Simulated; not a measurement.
# GaCl₂ (quartet): trial inputs and their diagnosis

2 inputs are run for GaCl₂ (quartet) as typed; the log has to tell whether the result can be used and what must change.

The runs use an electronic-structure code, Gaussian basis; the settings change from run to run.

34 further runs of the same task are left out: 12 for a known fault of the program, 10 that didn't finish, 12 set aside as unsound or not needed. Runs told in other sessions of the task aren't counted.

### Step 1. What is computed

The geometry is a PBE0/def2-TZVP stationary point (not a proven minimum) of the parent state, kept for this charge and spin. No spin-orbit coupling is included. The filled d shell of Ga may be among the frozen orbitals whatever the setting's name suggests.

3 atoms, charge 0, spin multiplicity 4.

Atoms are counted from 1 here; the program's logs count them from 0.

Bond lengths: Cl1–Ga2 2.160 Å, Ga2–Cl3 2.160 Å. Angles: Cl1–Ga2–Cl3 119.1°.

Geometry (Å):

```xyz
3

Cl    0.00000   -0.54291    1.86170
Ga    0.00000    0.55212    0.00000
Cl    0.00000   -0.54291   -1.86170
```

### Step 2. Attempt 1

Contents of in.yaml:

```yaml
crystal:
  periodic: [false, false, false]
  atoms:
    - {symbol: Cl, position_ang: [0.000000, -0.542913, 1.861701]}
    - {symbol: Ga, position_ang: [0.000000, 0.552125, 0.000000]}
    - {symbol: Cl, position_ang: [0.000000, -0.542913, -1.861701]}
basis:
  gaussian: {orbitals: cc-pVDZ, point_charges: [{charge: 0.50, position_ang: [4.881, -0.338, -0.744]}]}
magnetization: {spin_polarized: false, initial_magnetization: 3}
hamiltonian: {xc: {name: B3LYP}}
correlation: {method: bccd_t, electrons: outside_noble_gas, diis_vectors: 12}
output: {forces: true}
```

On the command line:

```bash
$ dft run in.yaml --threads 1 --pin off --events-out ev --progress --plain --max-ram 2393MiB
```

Log:

```text
Functional definition: B3LYP
  name "B3LYP"
  cite "Stephens, Devlin, Chabalowski & Frisch, J. Phys. Chem. 98, 11623 (1994) doi:10.1021/j100096a001"
  cite "Becke, Phys. Rev. A 38, 3098 (1988) doi:10.1103/PhysRevA.38.3098"
  cite "Lee, Yang & Parr, Phys. Rev. B 37, 785 (1988) doi:10.1103/PhysRevB.37.785"
  cite "Vosko, Wilk & Nusair, Can. J. Phys. 58, 1200 (1980) doi:10.1139/p80-159"
  parameter a0 = 0.2
  parameter ax = 0.72
  parameter ac = 0.81
  exchange = (1 - a0 - ax)*slater_x + ax*b88_x + a0*exact_x
  correlation = (1 - ac)*vwn_rpa_c + ac*lyp_c
712 factors; integrals over basis functions are off by at most 4.4e-4 eV
mean field evaluation 1: about -77420.8866 eV, gradient 7.7e0 eV
mean field evaluation 2: about -77420.9252 eV, gradient 7.6e0 eV
mean field evaluation 4: about -77420.1590 eV, gradient 1.3e1 eV
mean field evaluation 8: about -77421.1956 eV, gradient 6.1e-2 eV
mean field evaluation 16: about -77421.2014 eV, gradient 1.3e-3 eV
mean field evaluation 32: about -77421.1945 eV, gradient 3.5e-2 eV
mean field evaluation 64: about -77421.1939 eV, gradient 7.4e-4 eV
mean field evaluation 96: about -77421.1814 eV, gradient 1.8e0 eV
mean field -77421.20137309 eV, -2845.1766724859 hartree, gradient 1.3e-6 eV, S^2 3.750000; 9 other end points of the search recorded, 0 dependent functions left out
mean field evaluation 128: about -77338.1834 eV, gradient 1.0e-1 eV
mean field evaluation 160: about -77338.1163 eV, gradient 1.3e-2 eV
mean field evaluation 192: about -77337.9143 eV, gradient 4.4e0 eV
24 core orbitals not correlated: weight in the atoms' cores, before any rotation towards them, 0.948 or more for the frozen orbitals, at most 0.049 for the correlated occupied ones
reference -77336.53947484 eV, -2842.0654051110 hartree; 10, 7 occupied and 29, 32 virtual orbitals, 712 factors
second order -8.90848107 eV of doubles, -0.40788515 eV of singles
cycle   1  -8.91491819 eV  change    -1.9e0 eV  update   8.8e-2
cycle   2  -9.69615708 eV  change   -7.8e-1 eV  update   3.6e-2
cycle   3  -9.74878871 eV  change   -5.3e-2 eV  update   1.4e-2
cycle   4  -9.76212172 eV  change   -1.3e-2 eV  update   5.7e-3
cycle   5  -9.75085484 eV  change    1.1e-2 eV  update   3.6e-3
cycle   6  -9.75490800 eV  change   -4.1e-3 eV  update   3.2e-3
cycle   7  -9.75281032 eV  change    2.1e-3 eV  update   3.1e-3
cycle   8  -9.75305486 eV  change   -2.4e-4 eV  update   3.0e-3
cycle   9  -9.75996507 eV  change   -6.9e-3 eV  update   2.9e-3
cycle  10  -9.76264654 eV  change   -2.7e-3 eV  update   2.7e-3
cycle  11  -9.76604518 eV  change   -3.4e-3 eV  update   2.7e-3
cycle  12  -9.76466979 eV  change    1.4e-3 eV  update   2.6e-3
cycle  13  -9.76552441 eV  change   -8.5e-4 eV  update   2.6e-3
cycle  14  -9.77105497 eV  change   -5.5e-3 eV  update   2.6e-3
cycle  15  -9.82268406 eV  change   -5.2e-2 eV  update   2.6e-3
cycle  16  -9.75352373 eV  change    6.9e-2 eV  update   4.0e-3
cycle  17  -9.77831924 eV  change   -2.5e-2 eV  update   2.7e-3
cycle  18  -9.77496899 eV  change    3.4e-3 eV  update   2.2e-3
cycle  19  -9.78064016 eV  change   -5.7e-3 eV  update   2.2e-3
cycle  20  -9.80208729 eV  change   -2.1e-2 eV  update   2.2e-3
cycle  21  -9.80306168 eV  change   -9.7e-4 eV  update   2.8e-3
cycle  22  -9.79719404 eV  change    5.9e-3 eV  update   2.8e-3
cycle  23  -9.79866522 eV  change   -1.5e-3 eV  update   1.9e-3
cycle  24  -9.80336351 eV  change   -4.7e-3 eV  update   1.7e-3
cycle  25  -9.76217412 eV  change    4.1e-2 eV  update   1.5e-3
cycle  26  -9.75632136 eV  change    5.9e-3 eV  update   2.7e-3
cycle  27  -9.75050496 eV  change    5.8e-3 eV  update   3.1e-3
cycle  28  -9.74740219 eV  change    3.1e-3 eV  update   3.6e-3
cycle  29  -9.73639435 eV  change    1.1e-2 eV  update   3.8e-3
cycle  30  -9.78152907 eV  change   -4.5e-2 eV  update   4.7e-3
cycle  31  -9.78746224 eV  change   -5.9e-3 eV  update   1.1e-3
cycle  32  -9.79256927 eV  change   -5.1e-3 eV  update   9.3e-4
cycle  33  -9.79227527 eV  change    2.9e-4 eV  update   9.6e-4
cycle  34  -9.79488572 eV  change   -2.6e-3 eV  update   7.8e-4
cycle  35  -9.78304967 eV  change    1.2e-2 eV  update   8.3e-4
cycle  36  -9.79065520 eV  change   -7.6e-3 eV  update   1.5e-3
cycle  37  -9.79328468 eV  change   -2.6e-3 eV  update   5.5e-4
cycle  38  -9.79321887 eV  change    6.6e-5 eV  update   4.7e-4
cycle  39  -9.79582140 eV  change   -2.6e-3 eV  update   4.3e-4
cycle  40  -9.79531462 eV  change    5.1e-4 eV  update   5.8e-4
cycle  41  -9.79484545 eV  change    4.7e-4 eV  update   5.1e-4
cycle  42  -9.79945577 eV  change   -4.6e-3 eV  update   4.8e-4
cycle  43  -9.79660118 eV  change    2.9e-3 eV  update   9.3e-4
cycle  44  -9.79697429 eV  change   -3.7e-4 eV  update   6.5e-4
cycle  45  -9.79561096 eV  change    1.4e-3 eV  update   6.9e-4
cycle  46  -9.79588355 eV  change   -2.7e-4 eV  update   5.7e-4
cycle  47  -9.79370919 eV  change    2.2e-3 eV  update   5.9e-4
cycle  48  -9.79412931 eV  change   -4.2e-4 eV  update   4.2e-4
cycle  49  -9.79351644 eV  change    6.1e-4 eV  update   4.5e-4
cycle  50  -9.79343564 eV  change    8.1e-5 eV  update   4.2e-4
cycle  51  -9.79323795 eV  change    2.0e-4 eV  update   4.1e-4
cycle  52  -9.79320630 eV  change    3.2e-5 eV  update   4.1e-4
cycle  53  -9.79322792 eV  change   -2.2e-5 eV  update   4.1e-4
cycle  54  -9.79313546 eV  change    9.2e-5 eV  update   4.1e-4
cycle  55  -9.79310661 eV  change    2.9e-5 eV  update   4.0e-4
cycle  56  -9.79337451 eV  change   -2.7e-4 eV  update   4.0e-4
cycle  57  -9.79334452 eV  change    3.0e-5 eV  update   4.0e-4
cycle  58  -9.79332551 eV  change    1.9e-5 eV  update   4.0e-4
cycle  59  -9.79329334 eV  change    3.2e-5 eV  update   4.0e-4
cycle  60  -9.79316721 eV  change    1.3e-4 eV  update   4.0e-4
cycle  61  -9.79319165 eV  change   -2.4e-5 eV  update   4.0e-4
cycle  62  -9.79325407 eV  change   -6.2e-5 eV  update   4.0e-4
cycle  63  -9.79307596 eV  change    1.8e-4 eV  update   4.0e-4
cycle  64  -9.79319925 eV  change   -1.2e-4 eV  update   4.0e-4
cycle  65  -9.79311984 eV  change    7.9e-5 eV  update   4.0e-4
cycle  66  -9.79316307 eV  change   -4.3e-5 eV  update   4.0e-4
cycle  67  -9.79318673 eV  change   -2.4e-5 eV  update   4.0e-4
cycle  68  -9.79311656 eV  change    7.0e-5 eV  update   4.0e-4
cycle  69  -9.79307937 eV  change    3.7e-5 eV  update   4.0e-4
cycle  70  -9.79359553 eV  change   -5.2e-4 eV  update   4.0e-4
cycle  71  -9.79366947 eV  change   -7.4e-5 eV  update   4.0e-4
cycle  72  -9.79363591 eV  change    3.4e-5 eV  update   4.1e-4
cycle  73  -9.79385023 eV  change   -2.1e-4 eV  update   4.0e-4
cycle  74  -9.79422303 eV  change   -3.7e-4 eV  update   4.1e-4
cycle  75  -9.79391448 eV  change    3.1e-4 eV  update   4.2e-4
cycle  76  -9.79498205 eV  change   -1.1e-3 eV  update   4.0e-4
cycle  77  -9.79714049 eV  change   -2.2e-3 eV  update   4.4e-4
cycle  78  -9.80016022 eV  change   -3.0e-3 eV  update   5.4e-4
cycle  79  -9.79670474 eV  change    3.5e-3 eV  update   7.2e-4
cycle  80  -9.80113737 eV  change   -4.4e-3 eV  update   5.0e-4
cycle  81  -9.79962043 eV  change    1.5e-3 eV  update   7.7e-4
cycle  82  -9.79757991 eV  change    2.0e-3 eV  update   6.5e-4
cycle  83  -9.79463821 eV  change    2.9e-3 eV  update   5.2e-4
cycle  84  -9.79358526 eV  change    1.1e-3 eV  update   3.8e-4
cycle  85  -9.78883893 eV  change    4.7e-3 eV  update   3.5e-4
cycle  86  -9.78325047 eV  change    5.6e-3 eV  update   4.4e-4
cycle  87  -9.78148443 eV  change    1.8e-3 eV  update   8.0e-4
cycle  88  -9.78208630 eV  change   -6.0e-4 eV  update   9.3e-4
cycle  89  -9.78166621 eV  change    4.2e-4 eV  update   8.9e-4
cycle  90  -9.78470982 eV  change   -3.0e-3 eV  update   9.4e-4
cycle  91  -9.78117615 eV  change    3.5e-3 eV  update   7.1e-4
cycle  92  -9.78785966 eV  change   -6.7e-3 eV  update   1.0e-3
cycle  93  -9.79115569 eV  change   -3.3e-3 eV  update   6.0e-4
cycle  94  -9.78836298 eV  change    2.8e-3 eV  update   4.5e-4
cycle  95  -9.78986682 eV  change   -1.5e-3 eV  update   5.7e-4
cycle  96  -9.78041222 eV  change    9.5e-3 eV  update   4.5e-4
cycle  97  -9.78633304 eV  change   -5.9e-3 eV  update   1.1e-3
cycle  98  -9.78580272 eV  change    5.3e-4 eV  update   6.2e-4
cycle  99  -9.79056838 eV  change   -4.8e-3 eV  update   6.2e-4
cycle 100  -9.80513565 eV  change   -1.5e-2 eV  update   3.6e-4
cycle 101  -9.79141609 eV  change    1.4e-2 eV  update   9.9e-4
cycle 102  -9.78600933 eV  change    5.4e-3 eV  update   3.6e-4
cycle 103  -9.78505627 eV  change    9.5e-4 eV  update   6.7e-4
cycle 104  -9.78480507 eV  change    2.5e-4 eV  update   7.3e-4
cycle 105  -9.78062308 eV  change    4.2e-3 eV  update   7.7e-4
cycle 106  -9.78220858 eV  change   -1.6e-3 eV  update   1.1e-3
cycle 107  -9.77831232 eV  change    3.9e-3 eV  update   9.3e-4
cycle 108  -9.78285512 eV  change   -4.5e-3 eV  update   1.2e-3
cycle 109  -9.77975678 eV  change    3.1e-3 eV  update   8.5e-4
cycle 110  -9.77537756 eV  change    4.4e-3 eV  update   1.1e-3
cycle 111  -9.79874036 eV  change   -2.3e-2 eV  update   1.4e-3
cycle 112  -9.79797063 eV  change    7.7e-4 eV  update   6.4e-4
cycle 113  -9.95157885 eV  change   -1.5e-1 eV  update   5.0e-4
cycle 114  -9.90236811 eV  change    4.9e-2 eV  update   1.1e-2
cycle 115  -9.89593264 eV  change    6.4e-3 eV  update   7.7e-3
cycle 116  -9.95439418 eV  change   -5.8e-2 eV  update   7.2e-3
cycle 117  -9.91032227 eV  change    4.4e-2 eV  update   1.1e-2
cycle 118  -9.90955254 eV  change    7.7e-4 eV  update   8.2e-3
cycle 119  -9.90834590 eV  change    1.2e-3 eV  update   8.1e-3
cycle 120  -9.99107229 eV  change   -8.3e-2 eV  update   8.1e-3
cycle 121  -9.98397534 eV  change    7.1e-3 eV  update   1.3e-2
cycle 122  -10.02810114 eV  change   -4.4e-2 eV  update   1.3e-2
cycle 123  -9.97897587 eV  change    4.9e-2 eV  update   1.6e-2
cycle 124  -9.94505041 eV  change    3.4e-2 eV  update   1.3e-2
cycle 125  -9.79778294 eV  change    1.5e-1 eV  update   1.0e-2
cycle 126  -9.81028154 eV  change   -1.2e-2 eV  update   5.4e-4
cycle 127  -9.80503492 eV  change    5.2e-3 eV  update   1.6e-3
cycle 128  -9.82312696 eV  change   -1.8e-2 eV  update   9.9e-4
cycle 129  -9.81560968 eV  change    7.5e-3 eV  update   2.3e-3
cycle 130  -9.81323573 eV  change    2.4e-3 eV  update   1.8e-3
cycle 131  -9.80941177 eV  change    3.8e-3 eV  update   1.6e-3
cycle 132  -9.81043528 eV  change   -1.0e-3 eV  update   1.3e-3
cycle 133  -9.80414120 eV  change    6.3e-3 eV  update   1.4e-3
cycle 134  -9.80225435 eV  change    1.9e-3 eV  update   9.4e-4
cycle 135  -9.82395992 eV  change   -2.2e-2 eV  update   8.0e-4
cycle 136  -9.81953742 eV  change    4.4e-3 eV  update   2.4e-3
cycle 137  -9.81382348 eV  change    5.7e-3 eV  update   2.0e-3
cycle 138  -9.86631616 eV  change   -5.2e-2 eV  update   1.6e-3
cycle 139  -9.90925532 eV  change   -4.3e-2 eV  update   5.4e-3
cycle 140  -9.81825660 eV  change    9.1e-2 eV  update   8.4e-3
cycle 141  -9.81283541 eV  change    5.4e-3 eV  update   1.9e-3
cycle 142  -9.81573526 eV  change   -2.9e-3 eV  update   1.5e-3
cycle 143  -9.80459930 eV  change    1.1e-2 eV  update   1.7e-3
cycle 144  -9.80438092 eV  change    2.2e-4 eV  update   9.1e-4
cycle 145  -9.80918563 eV  change   -4.8e-3 eV  update   9.0e-4
cycle 146  -9.80336393 eV  change    5.8e-3 eV  update   1.3e-3
cycle 147  -9.79760618 eV  change    5.8e-3 eV  update   8.3e-4
cycle 148  -9.80715389 eV  change   -9.5e-3 eV  update   4.9e-4
cycle 149  -9.80524933 eV  change    1.9e-3 eV  update   1.1e-3
cycle 150  -9.79185226 eV  change    1.3e-2 eV  update   9.6e-4
cycle 151  -9.77426973 eV  change    1.8e-2 eV  update   6.4e-4
cycle 152  -9.77024618 eV  change    4.0e-3 eV  update   1.6e-3
cycle 153  -9.80104928 eV  change   -3.1e-2 eV  update   1.8e-3
cycle 154  -9.83289180 eV  change   -3.2e-2 eV  update   9.9e-4
cycle 155  -9.80539249 eV  change    2.7e-2 eV  update   3.2e-3
cycle 156  -9.79090856 eV  change    1.4e-2 eV  update   1.1e-3
cycle 157  -9.79605076 eV  change   -5.1e-3 eV  update   5.7e-4
cycle 158  -9.78991656 eV  change    6.1e-3 eV  update   5.1e-4
cycle 159  -9.78736744 eV  change    2.5e-3 eV  update   6.4e-4
cycle 160  -9.78625177 eV  change    1.1e-3 eV  update   8.3e-4
cycle 161  -9.77467354 eV  change    1.2e-2 eV  update   8.4e-4
cycle 162  -9.77374171 eV  change    9.3e-4 eV  update   1.5e-3
cycle 163  -9.77259390 eV  change    1.1e-3 eV  update   1.7e-3
cycle 164  -9.77274775 eV  change   -1.5e-4 eV  update   1.8e-3
cycle 165  -9.76553180 eV  change    7.2e-3 eV  update   1.9e-3
cycle 166  -9.76783806 eV  change   -2.3e-3 eV  update   2.5e-3
cycle 167  -9.75586804 eV  change    1.2e-2 eV  update   2.2e-3
cycle 168  -9.80987994 eV  change   -5.4e-2 eV  update   3.1e-3
cycle 169  -9.80390965 eV  change    6.0e-3 eV  update   1.3e-3
cycle 170  -9.78943266 eV  change    1.4e-2 eV  update   8.4e-4
cycle 171  -9.79223919 eV  change   -2.8e-3 eV  update   4.3e-4
cycle 172  -9.77988558 eV  change    1.2e-2 eV  update   3.1e-4
cycle 173  -9.77108131 eV  change    8.8e-3 eV  update   1.0e-3
cycle 174  -9.76967270 eV  change    1.4e-3 eV  update   1.7e-3
cycle 175  -9.77152021 eV  change   -1.8e-3 eV  update   1.9e-3
cycle 176  -9.77710458 eV  change   -5.6e-3 eV  update   1.7e-3
cycle 177  -9.77224341 eV  change    4.9e-3 eV  update   1.2e-3
cycle 178  -9.77457107 eV  change   -2.3e-3 eV  update   1.6e-3
cycle 179  -9.78064286 eV  change   -6.1e-3 eV  update   1.5e-3
cycle 180  -9.78862947 eV  change   -8.0e-3 eV  update   9.4e-4
cycle 181  -9.80058951 eV  change   -1.2e-2 eV  update   4.2e-4
cycle 182  -9.79290094 eV  change    7.7e-3 eV  update   8.7e-4
cycle 183  -9.79285697 eV  change    4.4e-5 eV  update   2.9e-4
cycle 184  -9.79403206 eV  change   -1.2e-3 eV  update   2.9e-4
cycle 185  -9.79817353 eV  change   -4.1e-3 eV  update   3.3e-4
cycle 186  -9.79914535 eV  change   -9.7e-4 eV  update   5.9e-4
cycle 187  -9.79552927 eV  change    3.6e-3 eV  update   6.6e-4
cycle 188  -9.85023446 eV  change   -5.5e-2 eV  update   4.2e-4
cycle 189  -9.83897600 eV  change    1.1e-2 eV  update   4.4e-3
cycle 190  -9.86639666 eV  change   -2.7e-2 eV  update   3.6e-3
cycle 191  -9.80191728 eV  change    6.4e-2 eV  update   5.5e-3
cycle 192  -9.80290532 eV  change   -9.9e-4 eV  update   7.8e-4
cycle 193  -9.81992981 eV  change   -1.7e-2 eV  update   8.4e-4
cycle 194  -9.82131133 eV  change   -1.4e-3 eV  update   2.2e-3
cycle 195  -9.78925419 eV  change    3.2e-2 eV  update   2.3e-3
cycle 196  -9.78593892 eV  change    3.3e-3 eV  update   4.7e-4
cycle 197  -9.78716627 eV  change   -1.2e-3 eV  update   7.9e-4
cycle 198  -9.79035937 eV  change   -3.2e-3 eV  update   7.1e-4
cycle 199  -9.79251462 eV  change   -2.2e-3 eV  update   4.2e-4
cycle 200  -9.79226423 eV  change    2.5e-4 eV  update   3.3e-4
cycle 201  -9.79020936 eV  change    2.1e-3 eV  update   3.3e-4
cycle 202  -9.79376669 eV  change   -3.6e-3 eV  update   4.1e-4
cycle 203  -9.79241273 eV  change    1.4e-3 eV  update   2.8e-4
cycle 204  -9.76486897 eV  change    2.8e-2 eV  update   3.9e-4
cycle 205  -9.76813114 eV  change   -3.3e-3 eV  update   2.4e-3
cycle 206  -9.77422249 eV  change   -6.1e-3 eV  update   2.1e-3
cycle 207  -9.79074428 eV  change   -1.7e-2 eV  update   1.6e-3
cycle 208  -9.90504271 eV  change   -1.1e-1 eV  update   3.0e-4
cycle 209  -9.84900147 eV  change    5.6e-2 eV  update   8.6e-3
cycle 210  -9.78328452 eV  change    6.6e-2 eV  update   4.3e-3
cycle 211  -9.78163396 eV  change    1.7e-3 eV  update   1.0e-3
cycle 212  -9.77938163 eV  change    2.3e-3 eV  update   1.3e-3
cycle 213  -9.77884335 eV  change    5.4e-4 eV  update   1.4e-3
cycle 214  -9.77947491 eV  change   -6.3e-4 eV  update   1.5e-3
cycle 215  -9.78520017 eV  change   -5.7e-3 eV  update   1.4e-3
cycle 216  -9.79342517 eV  change   -8.2e-3 eV  update   8.3e-4
cycle 217  -9.79194598 eV  change    1.5e-3 eV  update   2.5e-4
cycle 218  -9.78826081 eV  change    3.7e-3 eV  update   3.0e-4
cycle 219  -9.79027807 eV  change   -2.0e-3 eV  update   5.6e-4
cycle 220  -9.79177545 eV  change   -1.5e-3 eV  update   3.9e-4
cycle 221  -9.79232110 eV  change   -5.5e-4 eV  update   3.2e-4
cycle 222  -9.79175454 eV  change    5.7e-4 eV  update   3.0e-4
cycle 223  -9.80471623 eV  change   -1.3e-2 eV  update   3.0e-4
cycle 224  -9.78931530 eV  change    1.5e-2 eV  update   1.0e-3
cycle 225  -9.84097541 eV  change   -5.2e-2 eV  update   4.0e-4
cycle 226  -9.77712114 eV  change    6.4e-2 eV  update   4.4e-3
cycle 227  -9.79881963 eV  change   -2.2e-2 eV  update   1.4e-3
cycle 228  -9.80058052 eV  change   -1.8e-3 eV  update   6.1e-4
cycle 229  -9.78343509 eV  change    1.7e-2 eV  update   6.5e-4
cycle 230  -9.78973343 eV  change   -6.3e-3 eV  update   1.0e-3
cycle 231  -9.78580360 eV  change    3.9e-3 eV  update   4.3e-4
cycle 232  -9.78935626 eV  change   -3.6e-3 eV  update   7.5e-4
cycle 233  -9.78616012 eV  change    3.2e-3 eV  update   4.1e-4
cycle 234  -9.78103152 eV  change    5.1e-3 eV  update   7.7e-4
cycle 235  -9.78185178 eV  change   -8.2e-4 eV  update   1.3e-3
cycle 236  -9.78402570 eV  change   -2.2e-3 eV  update   1.2e-3
cycle 237  -9.78384272 eV  change    1.8e-4 eV  update   1.1e-3
cycle 238  -9.78254468 eV  change    1.3e-3 eV  update   1.1e-3
cycle 239  -9.87936959 eV  change   -9.7e-2 eV  update   1.2e-3
cycle 240  -9.78310461 eV  change    9.6e-2 eV  update   7.8e-3
cycle 241  -9.78101083 eV  change    2.1e-3 eV  update   1.4e-3
cycle 242  -9.78108871 eV  change   -7.8e-5 eV  update   1.6e-3
cycle 243  -9.78139272 eV  change   -3.0e-4 eV  update   1.6e-3
cycle 244  -9.78337071 eV  change   -2.0e-3 eV  update   1.5e-3
cycle 245  -9.78410513 eV  change   -7.3e-4 eV  update   1.4e-3
cycle 246  -9.78325503 eV  change    8.5e-4 eV  update   1.3e-3
cycle 247  -9.78302429 eV  change    2.3e-4 eV  update   1.4e-3
cycle 248  -9.78439894 eV  change   -1.4e-3 eV  update   1.4e-3
cycle 249  -9.78290814 eV  change    1.5e-3 eV  update   1.3e-3
cycle 250  -9.77957319 eV  change    3.3e-3 eV  update   1.4e-3
cycle 251  -9.78430597 eV  change   -4.7e-3 eV  update   1.7e-3
cycle 252  -9.78403624 eV  change    2.7e-4 eV  update   1.3e-3
cycle 253  -10.39959995 eV  change   -6.2e-1 eV  update   1.3e-3
cycle 254  -9.78445881 eV  change    6.2e-1 eV  update   4.2e-2
cycle 255  -9.78917026 eV  change   -4.7e-3 eV  update   1.1e-3
cycle 256  -9.78992066 eV  change   -7.5e-4 eV  update   7.1e-4
cycle 257  -9.78901147 eV  change    9.1e-4 eV  update   6.6e-4
cycle 258  -9.78887928 eV  change    1.3e-4 eV  update   7.4e-4
cycle 259  -9.78845405 eV  change    4.3e-4 eV  update   7.5e-4
cycle 260  -9.78903993 eV  change   -5.9e-4 eV  update   7.8e-4
cycle 261  -9.78913934 eV  change   -9.9e-5 eV  update   7.2e-4
cycle 262  -9.78949393 eV  change   -3.5e-4 eV  update   7.0e-4
cycle 263  -9.78999188 eV  change   -5.0e-4 eV  update   6.7e-4
cycle 264  -9.78977607 eV  change    2.2e-4 eV  update   6.3e-4
cycle 265  -9.78997250 eV  change   -2.0e-4 eV  update   6.5e-4
cycle 266  -9.78990508 eV  change    6.7e-5 eV  update   6.4e-4
cycle 267  -9.91462995 eV  change   -1.2e-1 eV  update   6.4e-4
cycle 268  -9.79042382 eV  change    1.2e-1 eV  update   1.0e-2
cycle 269  -9.78407820 eV  change    6.3e-3 eV  update   5.8e-4
cycle 270  -9.78350523 eV  change    5.7e-4 eV  update   1.2e-3
cycle 271  -9.78481251 eV  change   -1.3e-3 eV  update   1.3e-3
cycle 272  -9.78508517 eV  change   -2.7e-4 eV  update   1.1e-3
cycle 273  -9.78505180 eV  change    3.3e-5 eV  update   1.0e-3
cycle 274  -9.78575344 eV  change   -7.0e-4 eV  update   1.1e-3
cycle 275  -9.78548926 eV  change    2.6e-4 eV  update   9.6e-4
cycle 276  -9.78569636 eV  change   -2.1e-4 eV  update   1.0e-3
cycle 277  -9.78571217 eV  change   -1.6e-5 eV  update   9.9e-4
cycle 278  -9.78583388 eV  change   -1.2e-4 eV  update   9.9e-4
cycle 279  -9.78598038 eV  change   -1.5e-4 eV  update   9.7e-4
cycle 280  -9.78610826 eV  change   -1.3e-4 eV  update   9.5e-4
cycle 281  -9.98540614 eV  change   -2.0e-1 eV  update   9.4e-4
cycle 282  -9.78583465 eV  change    2.0e-1 eV  update   1.6e-2
cycle 283  -9.78619134 eV  change   -3.6e-4 eV  update   1.0e-3
cycle 284  -9.79187664 eV  change   -5.7e-3 eV  update   1.0e-3
cycle 285  -9.78782211 eV  change    4.1e-3 eV  update   3.7e-4
cycle 286  -9.78995267 eV  change   -2.1e-3 eV  update   7.7e-4
cycle 287  -9.78901597 eV  change    9.4e-4 eV  update   5.3e-4
cycle 288  -9.78898007 eV  change    3.6e-5 eV  update   6.3e-4
cycle 289  -9.78856508 eV  change    4.1e-4 eV  update   6.4e-4
cycle 290  -9.79099264 eV  change   -2.4e-3 eV  update   6.8e-4
cycle 291  -9.79086769 eV  change    1.2e-4 eV  update   4.3e-4
cycle 292  -9.79100890 eV  change   -1.4e-4 eV  update   4.3e-4
cycle 293  -9.78976956 eV  change    1.2e-3 eV  update   4.2e-4
cycle 294  -9.79012211 eV  change   -3.5e-4 eV  update   5.5e-4
cycle 295  -9.78016414 eV  change    1.0e-2 eV  update   5.2e-4
cycle 296  -9.78070573 eV  change   -5.4e-4 eV  update   1.2e-3
cycle 297  -9.81241840 eV  change   -3.2e-2 eV  update   1.2e-3
cycle 298  -9.78736638 eV  change    2.5e-2 eV  update   2.2e-3
cycle 299  -9.78884554 eV  change   -1.5e-3 eV  update   8.9e-4
Error: not converged in 300 cycles: update norm 6.791e-4, energy change 1.900e-3 eV, smallest ratio of the change in the update to the step in singles and doubles: 2.1e-4
```

Run time: 65 s. Hardware: 1 thread of Arm Neoverse V2, shared host.

**Diagnosis.** The run did not converge. It says: «not converged in 300 cycles: update norm 6.791e-4, energy change 1.900e-3 eV, smallest ratio of the change in the update to the step in singles and doubles: 2.1e-4». 

(Continued in part 2 of 2.)
